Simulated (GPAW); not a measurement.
# SiGe (P6_3mc) in GPAW: convergence with basis set

Aim: find how far basis set must go before the results for SiGe settle, at RPBE. This setting moves, with any that are tied to it; all else stays.

All numbers are computed with GPAW 26.7.0; they aren't measurements. Logs are shortened: lines on timing, memory, paths and dates and some standing lists are left out, and cuts for length are marked. The log counts tension as positive stress, the text compression.

## (1) The crystal as given

The structure is hexagonal, space group P6_3mc (No. 186). Conventional cell: a = 3.904 Å, b = 3.904 Å, c = 6.451 Å, α = 90.00°, β = 90.00°, γ = 120.00°. Around Ge (site symmetry 3m) lie 4 Si at 2.40 to 2.41 Å. Around Si (site symmetry 3m) lie 4 Ge at 2.40 to 2.41 Å.

The cell comes from a database or a generator and needn't be the stable form of this composition.

## (2) With basis set lcao:sz(dzp)

run.py

```python
from ase.dft.bandgap import bandgap
from ase.io import read, write
from gpaw import GPAW

atoms = read('POSCAR')

calc = GPAW(mode='lcao',
            h=0.16,
            basis='sz(dzp)',
            xc='RPBE',
            kpts={'size': (6, 6, 3), 'gamma': True},
            occupations={'name': 'fermi-dirac', 'width': 0.05},
            convergence={'density': 1e-05, 'energy': 1e-05},
            maxiter=100,
            txt='gpaw.txt')
atoms.calc = calc
energy = atoms.get_potential_energy()
forces = atoms.get_forces()
calc.write('gs.gpw')
write('result.traj', atoms)
print(f'Energy: {energy:.6f} eV')
print('Forces (eV/A):')
print(forces.round(4))
print('Fermi level:', round(calc.get_fermi_level(), 4), 'eV')
print(f'Gap: {bandgap(calc)[0]:.4f} eV, direct: {bandgap(calc, direct=True)[0]:.4f} eV')
```

POSCAR

```
SiGe
1.0
    3.9044512986      0.0000000000      0.0000000000
   -1.9522256493      3.3813540124      0.0000000000
    0.0000000000      0.0000000000      6.4507830000
Ge Si
2 2
Direct
    0.3333333333      0.6666666667      0.0003920000
    0.6666666667      0.3333333333      0.5003920000
    0.3333333333      0.6666666667      0.3746070000
    0.6666666667      0.3333333333      0.8746070000
```

Potentials or basis: the program's PAW data sets (release 1.2.1) made for this functional, lcao:sz(dzp).

Launch:

```
$ OMP_NUM_THREADS=1 python run.py
```

Run time: 23 s. Hardware: 1 thread of Arm Neoverse V1, shared host; peak memory 0.2 GiB.

Results:

```yaml
Free_energy: -16.0068 eV
Largest_force: 0.093 eV/Å
Band_gap_on_the_k_mesh: 0.81 eV, direct
```

## (3) With basis set lcao:szp(dzp)

Changes to run.py since step 2:

```diff
@@ -8,3 +8,3 @@
             h=0.16,
-            basis='sz(dzp)',
+            basis='szp(dzp)',
             xc='RPBE',
```

POSCAR is that of step 2.

Potentials or basis: the program's PAW data sets (release 1.2.1) made for this functional, lcao:szp(dzp).

Launch:

```
$ OMP_NUM_THREADS=1 python run.py
```

Run time: 86 s. Hardware: 1 thread of Arm Neoverse V1, shared host; peak memory 0.23 GiB.

What came out:

```yaml
Free_energy: -17.0890 eV
Largest_force: 0.066 eV/Å
Band_gap_on_the_k_mesh: 0.67 eV, direct
```

## (4) With basis set lcao:dz(dzp)

Changes to run.py since step 3:

```diff
@@ -8,3 +8,3 @@
             h=0.16,
-            basis='szp(dzp)',
+            basis='dz(dzp)',
             xc='RPBE',
```

POSCAR is that of step 3.

Potentials or basis: the program's PAW data sets (release 1.2.1) made for this functional, lcao:dz(dzp).

Launch:

```
$ OMP_NUM_THREADS=1 python run.py
```

Wall time 32 s (1 thread of Arm Neoverse V1, shared host); peak memory 0.21 GiB.

What came out:

```
Free energy            : -16.7863 eV
Largest force          : 0.062 eV/Å
Band gap on the k mesh : 0.54 eV, direct
```

## (5) With basis set lcao:dzp

Changes to run.py since step 4:

```diff
@@ -8,3 +8,3 @@
             h=0.16,
-            basis='dz(dzp)',
+            basis='dzp',
             xc='RPBE',
```

POSCAR is that of step 4.

Potentials or basis: the program's PAW data sets (release 1.2.1) made for this functional, lcao:dzp.

Launch:

```
$ OMP_NUM_THREADS=1 python run.py
```

Run time: 1.8 min. Hardware: 1 thread of Arm Neoverse V1, shared host; peak memory 0.24 GiB.

The run converged. Its results:

```
Free energy            : -17.7882 eV
Largest force          : 0.031 eV/Å
Band gap on the k mesh : 0.61 eV, direct
```

## (6) With basis set fd

Changes to run.py since step 5:

```diff
@@ -6,5 +6,4 @@
 
-calc = GPAW(mode='lcao',
+calc = GPAW(mode='fd',
             h=0.16,
-            basis='dzp',
             xc='RPBE',
@@ -12,2 +11,3 @@
             occupations={'name': 'fermi-dirac', 'width': 0.05},
+            nbands=18,
             convergence={'density': 1e-05, 'energy': 1e-05},
```

POSCAR is that of step 5.

Potentials or basis: the program's PAW data sets (release 1.2.1) made for this functional, fd.

Launch:

```
$ OMP_NUM_THREADS=1 python run.py
```

Run time: 40 s. Hardware: 1 thread of Arm Neoverse V1, shared host; peak memory 0.29 GiB.

The run converged. Its results:

| Property | Result |
| --- | --- |
| Free energy | -18.2624 eV |
| Largest force | 0.024 eV/Å |
| Band gap on the k mesh | 0.51 eV, indirect (least direct gap 0.54 eV) |

## (7) With basis set pw

Changes to run.py since step 6:

```diff
@@ -2,3 +2,4 @@
 from ase.io import read, write
-from gpaw import GPAW
+from ase.units import GPa
+from gpaw import GPAW, PW
 
@@ -6,4 +7,3 @@
 
-calc = GPAW(mode='fd',
-            h=0.16,
+calc = GPAW(mode=PW(600),
             xc='RPBE',
@@ -18,2 +18,3 @@
 forces = atoms.get_forces()
+stress = atoms.get_stress()
 calc.write('gs.gpw')
@@ -23,2 +24,3 @@
 print(forces.round(4))
+print('Stress (GPa):', (stress / GPa).round(3))
 print('Fermi level:', round(calc.get_fermi_level(), 4), 'eV')
```

POSCAR is that of step 6.

Potentials or basis: the program's PAW data sets (release 1.2.1) made for this functional, pw.

Launch:

```
$ OMP_NUM_THREADS=1 python run.py
```

gpaw.txt:

```text
__  _  _
 | _ |_)|_||  |
 |__||  | ||/\| - 26.7.0

Input parameters:
  mode=PW(ecut=600.0),
  convergence={'density': 1e-05, 'energy': 1e-05},
  kpts=MonkhorstPack(size=(6, 6, 3), gamma=True),
  maxiter=100,
  nbands=18,
  occupations=Occupations(name='fermi-dirac', width=0.05),
  xc=XC(name='RPBE')

Diagonalizing LCAO Hamiltonian
Converting LCAO to pw mode

            Si

            Ge
        Si

        Ge

Atoms  # Å, Bohr magnetons
|   | symbol |         x |        y |        z |    initial magnetic moments |
|---|--------|-----------|----------|----------|-----------------------------|
| 0 |     Ge | -0.000000 | 2.254236 | 0.002529 | ( 0.0000,  0.0000,  0.0000) |
| 1 |     Ge |  1.952226 | 1.127118 | 3.227920 | ( 0.0000,  0.0000,  0.0000) |
| 2 |     Si | -0.000000 | 2.254236 | 2.416508 | ( 0.0000,  0.0000,  0.0000) |
| 3 |     Si |  1.952226 | 1.127118 | 5.641900 | ( 0.0000,  0.0000,  0.0000) |

Unit cell  # Å
| periodic |         x |        y |        z |  lengths |     angles |
|----------|-----------|----------|----------|----------|------------|
|      yes |  3.904451 | 0.000000 | 0.000000 | 3.904451 |  90.000000 |
|      yes | -1.952226 | 3.381354 | 0.000000 | 3.904451 |  90.000000 |
|      yes |  0.000000 | 0.000000 | 6.450783 | 6.450783 | 120.000000 |

Number of symmetries: 6
Symmetry operations  # r_c * U_cc + t_c -> r_c
|   | kind |            matrix            |
|---|------|------------------------------|
| 0 |  σ   |  1, 1, 0,  0,-1, 0,  0, 0, 1 |
| 1 |  E   |  1, 0, 0,  0, 1, 0,  0, 0, 1 |
| 2 |  C3  |  0, 1, 0, -1,-1, 0,  0, 0, 1 |
| 3 |  σ   |  0,-1, 0, -1, 0, 0,  0, 0, 1 |
| 4 |  σ   | -1, 0, 0,  1, 1, 0,  0, 0, 1 |
| 5 |  C3  | -1,-1, 0,  1, 0, 0,  0, 0, 1 |

BZ-sampling:
  Number of BZ points: 108
  Number of IBZ points: 17

  Monkhorst-Pack size: [6, 6, 3]
  Monkhorst-Pack shift: [0.08333333333333333, 0.08333333333333333, 0.0]

K-points  # in reciprocal-cell coordinates
|     |                                coordinates |     weight |
|-----|--------------------------------------------|------------|
|   0 | (  0.00000000,   0.00000000,   0.00000000) | 0.00925926 |
|   1 | (  0.00000000,   0.00000000,   0.33333333) | 0.01851852 |
|   2 | (  0.16666667,   0.00000000,  -0.33333333) | 0.05555556 |
|   3 | (  0.16666667,   0.00000000,   0.00000000) | 0.05555556 |
|   4 | (  0.16666667,   0.00000000,   0.33333333) | 0.05555556 |
|   5 | (  0.33333333,  -0.16666667,   0.00000000) | 0.05555556 |
|   6 | (  0.33333333,  -0.16666667,   0.33333333) | 0.11111111 |
|   7 | (  0.33333333,   0.00000000,  -0.33333333) | 0.05555556 |
|   8 | (  0.33333333,   0.00000000,   0.00000000) | 0.05555556 |
|   9 | (  0.33333333,   0.00000000,   0.33333333) | 0.05555556 |
| ... |                                            |            |
|  16 | (  0.50000000,   0.50000000,   0.33333333) | 0.05555556 |

Plane wave coefficients: 2856
Cutoff: 600.0 eV

Spin-components: 1 (collinear spins)
Bands:           18
Projectors:      20
Spin-degeneracy: 2
Datatype:        complex128

Parallelization:
  kpt:    1
  domain: 1
  band:   1

Density:
  Valence electrons: 16.0
  Components: 1
  Grid points: [24 24 40]
  Charge: 0.0  # |e|

Potential:
  Grid points: [24 24 40]

species:
  Ge:
    name:    Germanium
    Z:       32.0
    valence: 4
    core:    28
    charge:  0.0  # [|e|]
    compensation charges:
      type: gauss
      rc: 0.32  # [Å]
      lmax: 2
    cutoffs:
      filter: 1.77  # [Å]
      core: 3.42  # [Å]
    projectors
    | kind |    occ | energy [eV] | rcut [Å] |
    |------|--------|-------------|----------|
    |   4s |  2.000 |     -11.662 |    1.005 |
    |   4p |  2.000 |      -3.859 |    1.005 |
    |    s |        |      15.549 |    1.005 |
    |    p |        |      23.352 |    1.005 |
    |    d |        |       0.000 |    1.005 |

    Using partial waves for Ge as LCAO basis

  Si:
    name:    Silicon
    Z:       14.0
    valence: 4
    core:    10
    charge:  0.0  # [|e|]
    compensation charges:
      type: gauss
      rc: 0.33  # [Å]
      lmax: 2
    cutoffs:
      filter: 1.86  # [Å]
      core: 2.06  # [Å]
    projectors
    | kind |    occ | energy [eV] | rcut [Å] |
    |------|--------|-------------|----------|
    |   3s |  2.000 |     -10.793 |    1.058 |
    |   3p |  2.000 |      -4.075 |    1.058 |
    |    s |        |      16.418 |    1.058 |
    |    p |        |      23.136 |    1.058 |
    |    d |        |       0.000 |    1.058 |

    Using partial waves for Si as LCAO basis

Reference energy: -129986.897452  # eV

eigensolver:
  PPCG
  Converge bands: occupied
  niter=2

density mixing:
  MSR1-Mixer
  Pratt-step length: 0.05
  Maximum mixing coefficient: 0.75
  Old densities: 10
  SVD Regularization: 0.005
  Good broyden scale: 1.0
  Trust region scale: 1.0
  Backstep threshold: 4.0
  History deletion threshold: 6.0
  Fourier metric: weight=20.0, sigma=0.015

occupation numbers:
  Fermi-Dirac:
    width: 0.0500  # eV

poisson solver:
  ecut: 4800.0  # eV

xc functional:
  name: RPBE with 2 nearest neighbor stencil

convergence criteria:
- Maximum integral of absolute [dens]ity change: 1e-05 electrons / valence electron
- Maximum [total energy] change in last 3 cyles: 1e-05 eV / valence electron
- Maximum integral of absolute [eigenst]ate change: 4e-08 eV^2 / valence electron
maximum number of iterations: 100

SCF iterations
|iter     | |      energy | eigst |  dens |
|---------|-|-------------|-------|-------|
|iter:   1| |  -18.323412 | -0.25 |       |
|iter:   2| |  -18.319110 | -2.55 | -0.86 |
|iter:   3| |  -18.261123 | -2.35 | -0.88 |
|iter:   4| |  -18.264644 | -3.22 | -1.47 |
|iter:   5| |  -18.265033 | -4.83 | -2.38 |
|iter:   6| |  -18.265097 | -5.95 | -2.91 |
|iter:   7| |  -18.265102c| -6.81 | -3.47 |
|iter:   8| |  -18.265102c| -7.45c| -3.78 |
|iter:   9| |  -18.265102c| -7.47c| -4.54 |
|iter:  10| |  -18.265102c| -8.09c| -5.12c|

Converged in 10 steps
Energy contributions relative to reference atoms: (reference = -129986.897452)

Energy contributions:
  Kinetic:          43.110948
  Coulomb:         -37.897001
  Zero:             -0.021312
  External:          0.000000
  Xc:              -23.457613
  Entropy:          -0.000249
  Spinorbit:         0.000000
  ----------------------------
  Free energy:     -18.265226
  Extrapolated:    -18.265102

dipole moment: (0.000118, 0.000204, -17.464150)  # |e|*Ang

Fermi level: 6.222
Eigenvalues  # (at kpt = [0.000, 0.000, 0.000])
| band index |      eig [eV] | occ [0-2] |
|------------|---------------|-----------|
|          0 |        -6.604 |     2.000 |
|          1 |        -4.465 |     2.000 |
|          2 |        -1.439 |     2.000 |
|          3 |         4.413 |     2.000 |
|          4 |         4.413 |     2.000 |
|          5 |         5.686 |     2.000 |
[... 8 lines left out ...]
|         14 |        10.291 |     0.000 |
|         15 |        12.542 |     0.000 |
|        ... |               |           |
|         17 |        12.898 |     0.000 |

Gap: 0.508 eV
Transition (v -> c):
  (s=0, k=0, n=7, [0.00, 0.00, 0.00]) -> (s=0, k=15, n=8, [0.50, 0.50, 0.00])
Direct/indirect transitions are different
Direct gap: 0.542 eV
Transition at: (s=0, k=0, n=7, [0.00, 0.00, 0.00])

Forces  # eV/Ang
|        x |        y |        z |
|----------|----------|----------|
| -0.00000 | -0.00000 |  0.02475 |  # Ge   0
|  0.00000 |  0.00000 |  0.02474 |  # Ge   1
|  0.00000 |  0.00000 | -0.02476 |  # Si   2
|  0.00000 |  0.00000 | -0.02476 |  # Si   3

Stress tensor  # eV/Ang^3
|         x |         y |         z |
|-----------|-----------|-----------|
| -0.030061 |  0.000000 |  0.000000 |
| -0.000000 | -0.030061 | -0.000000 |
|  0.000000 | -0.000000 | -0.028049 |

# Writing to gs.gpw (mode='')
```

Wall time 19 s (1 thread of Arm Neoverse V1, shared host); peak memory 0.18 GiB.

Results:

| Property | Result |
| --- | --- |
| Free energy | -18.2652 eV |
| Pressure | 4.7 GPa |
| Largest force | 0.025 eV/Å |
| Band gap on the k mesh | 0.51 eV, indirect (least direct gap 0.54 eV) |

## (8) Result

| basis set | energy less the tightest run, at zero smearing (meV/atom) | largest force (eV/Å) | gap on the mesh (eV) | SCF cycles | CPU time (s) | peak memory (GiB) |
| --- | --- | --- | --- | --- | --- | --- |
| lcao:sz(dzp) | 564.59 | 0.093 | 0.813 | 8 | 23 | 0.2 |
| lcao:szp(dzp) | 294.03 | 0.066 | 0.672 | 8 | 86 | 0.23 |
| lcao:dz(dzp) | 369.72 | 0.062 | 0.543 | 8 | 32 | 0.21 |
| lcao:dzp | 119.24 | 0.031 | 0.608 | 9 | 110 | 0.24 |
| fd | 0.70 | 0.024 | 0.508 | 12 | 40 | 0.29 |
| pw | 0.00 | 0.025 | 0.508 | 10 | 19 | 0.18 |

Against the tightest run, the energy stays within 1 meV/atom from fd on; the largest force stays within 0.005 eV/Å from fd on; the gap on the mesh stays within 0.01 eV from fd on. The tightest run that finished is the yardstick and may itself not be fully converged.

Caveats: an odd mesh through Γ misses points on the zone boundary, where band edges often lie.
